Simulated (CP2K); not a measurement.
Runs of CP2K 2026.2 on BIr. The structure is hexagonal, space group P-6m2 (No. 187). The conventional cell has a = 3.042 Å, b = 3.042 Å, c = 2.703 Å, α = 90.00°, β = 90.00°, γ = 120.00°. Around Ir (site symmetry -6m2) lie 6 B at 2.22 Å. Around B (site symmetry -6m2) lie 6 Ir at 2.22 Å. The cell comes from a database or a generator and needn't be the stable form of this composition.

| task | level | potentials or basis | smearing | EPS_DEFAULT | NGRIDS | points a segment of the path (NPOINTS) | bands added on the path | CUTOFF of the grids | gap on the mesh (eV) | pressure (GPa) |
| --- | --- | --- | --- | --- | --- | --- | --- | --- | --- | --- |
| band structure | TASK | POTENTIAL_UZH Ir GTH-SCAN-q17, B GTH-SCAN-q3; TZVP-MOLOPT-SCAN-GTH basis | fermi-dirac 0.01 eV | 1.0E-10 | 5 | 8 | 6 | 675 Ry | none | -3.1 |
| band structure | SCAN | POTENTIAL_UZH Ir GTH-SCAN-q17, B GTH-SCAN-q3; TZVP-MOLOPT-SCAN-GTH basis | fermi-dirac 0.05 eV | 1.0E-9 | 5 | 8 | 4 | 675 Ry | none | (a) |
| single point | PBEsol | POTENTIAL_UZH Ir GTH-PBE-q17, B GTH-PBE-q3; TZVP-MOLOPT-PBE-GTH basis | fermi-dirac 0.05 eV | 1.0E-10 | 5 | - | - | 450 Ry | none | -5.4 |
| band structure | r2SCAN | POTENTIAL_UZH Ir GTH-SCAN-q17, B GTH-SCAN-q3; TZVP-MOLOPT-SCAN-GTH basis | fermi-dirac 0.1 eV | 1.0E-9 | 4 | 8 | 2 | 675 Ry | none | -4.9 |

Alike in all rows: no spin polarisation; cell as given; k mesh 10 × 10 × 10.

Task: Fill in the values left out.

Result: (a) -8.0.


A k mesh can miss the band edges, and the runs leave out spin-orbit coupling on Ir.

A gap of «none» marks a metal or a gap under the smearing width.

Wall time of the runs with 2 atoms in the input: r2SCAN band structure, 82 s; SCAN band structure, 85 s; PBEsol single point, 1.7 min; TASK band structure, 1.8 min. They ran on one thread of Arm Neoverse V2. Launch command of the longest: `OMP_NUM_THREADS=1 cp2k.psmp -i bir_bands.inp -o bir_bands.out`. This isn't a like-for-like benchmark. The hosts were shared with other jobs.
